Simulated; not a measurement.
## VOs: the effect of target pressure

The system is VOs.

```xyz
2
Lattice="2.7634 0.0000 0.0000 -1.3817 2.3932 0.0000 0.0000 0.0000 4.2580" Properties=species:S:1:pos:R:3 pbc="T T T"
Os    0.0000    0.0000    2.1290
V     1.3817    0.7977    0.0000
```

The cell comes from a database or a generator and needn't be the stable form of this composition.

Alike in all runs:

```yaml
Program: an electronic-structure code
Task: relaxation of cell and atoms
Functional: PBEsol
Potentials_or_basis: built-in PAW
Cutoff: "420 eV (not typed: the program's choice for these potentials)"
k_mesh: 11 × 11 × 6
Occupations: fermi-dirac, width 0.05 eV
Spin: collinear spin, ferromagnetic start
Starting_moments: "[1.0, 2.0] μB"
```

Each run relaxes the cell or the atoms first.

```csv
target pressure,relaxed volume (Å³/atom),moment (μB)
0 GPa,13.58,0.45
2 GPa,13.49,0.42
5 GPa,13.35,0.38
10 GPa,?,?
20 GPa,12.79,0.00
30 GPa,12.47,0.00
```

What does the run with target pressure 10 GPa give?

Relaxed volume 13.15 Å³/atom; moment 0.29 μB.

Worked out: In Murnaghan's law V^(-B') rises as a straight line in P. The other rows fit best with B' = 4.7, V0 = 13.58 Å³/atom and B0 = 287 GPa, which gives 13.15 Å³/atom at 10 GPa, against the run's 13.15. A parabola through the other rows of the moment, of slope -0.0226 μB per GPa there, gives 0.20 μB, against the run's 0.29.

Caveats: the plane-wave basis is chosen anew once the cell has moved, so the energies of steps on either side of that aren't comparable; the PAW data sets come from PBE, with cores solved anew for the run's functional, which leaves a small shift of forces and pressure; the starting moments weren't kept.

Time and hardware: 6 timed runs behind this (PBEsol cell relaxation; inputs of 2 atoms) needed 23 to 31 s of wall time each (median 25 s), on 2 threads of Intel Xeon Platinum 8488C (Sapphire Rapids). Launch command: `dft run input.yaml --threads 2 --pin off --max-ram 5632MiB --backend cpu --events-out ev --progress --plain --runs-dir out`. The hosts were shared with other jobs. The program was a development build.
